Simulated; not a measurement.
**Rh in [Kr] 4d8 5s1: an all-electron calculation**

Wanted: eigenvalues, radial structure and energy terms of neutral rhodium.

Program: a radial shooting solver on a logarithmic mesh, Libxc functionals. Level of theory: Dirac Kohn-Sham, Wu-Cohen GGA, spin-unpolarised, spherical densities, point nucleus; open shells are shared between the two j in proportion to 2j + 1. These are calculated values, not measurements, unless marked.

### Step 1. Starting point

| Property | Result |
| --- | --- |
| element | rhodium (Z = 45) |
| charge | 0 |
| electrons | 45 |
| configuration | [Kr] 4d8 5s1 |

Outer shells as boxes (Hund's rule):

Rh
```
[Kr] core
4d [↑↓][↑↓][↑↓][↑ ][↑ ]
5s [↑ ]
```

### Step 2. Self-consistent calculation

Settings of this run:

```text
Z 45
configuration [Kr] 4d8 5s1 5p0 6s0 4f0 5d0
relativity Dirac
functional wc,pbe
spin unpolarised
j_filling average
nucleus point
c 137.035999084
```

The run is started by

```
$ python run_ks.py task.json out
```

This one command runs every case of the session in turn.

**Question.** What will this run give?

**Answer**, as computed:

```
                        quantity                   value
                    total energy     -4784.35562 hartree
exchange-correlation share of it                  2.89 %
                            −T/E                  1.0425
          highest occupied level        5s1/2, -4.317 eV
    most extended occupied level  5s1/2, <r> = 3.26 bohr
 radius at density 0.001 e/bohr³               4.39 bohr
    maxima of the radial density                       4
         ionisation energy, NIST         7.459 (exp.) eV
```

**Reading.** 5 principal shells are occupied and 4 maxima appear in the radial density; where shells overlap, one shows as a shoulder or not at all. Relativity lifts −T/E to 1.043. Minus the highest eigenvalue, 4.317 eV, is 58 % of the tabulated ionisation energy (7.459 eV); the potential of a semilocal functional falls off too fast, so its top eigenvalue is too shallow. Spin polarisation and multiplet splitting are left out. Sharing an open shell by 2j + 1 raises it above the true ground level by a part of the spin-orbit splitting, which enters the differences from NIST.

**Sources of the measured values.**

From NIST: ionisation energy of Rh 7.4589 eV.

Run time: the run behind this took 0.15 s (wall time) on one thread (processor not recorded).
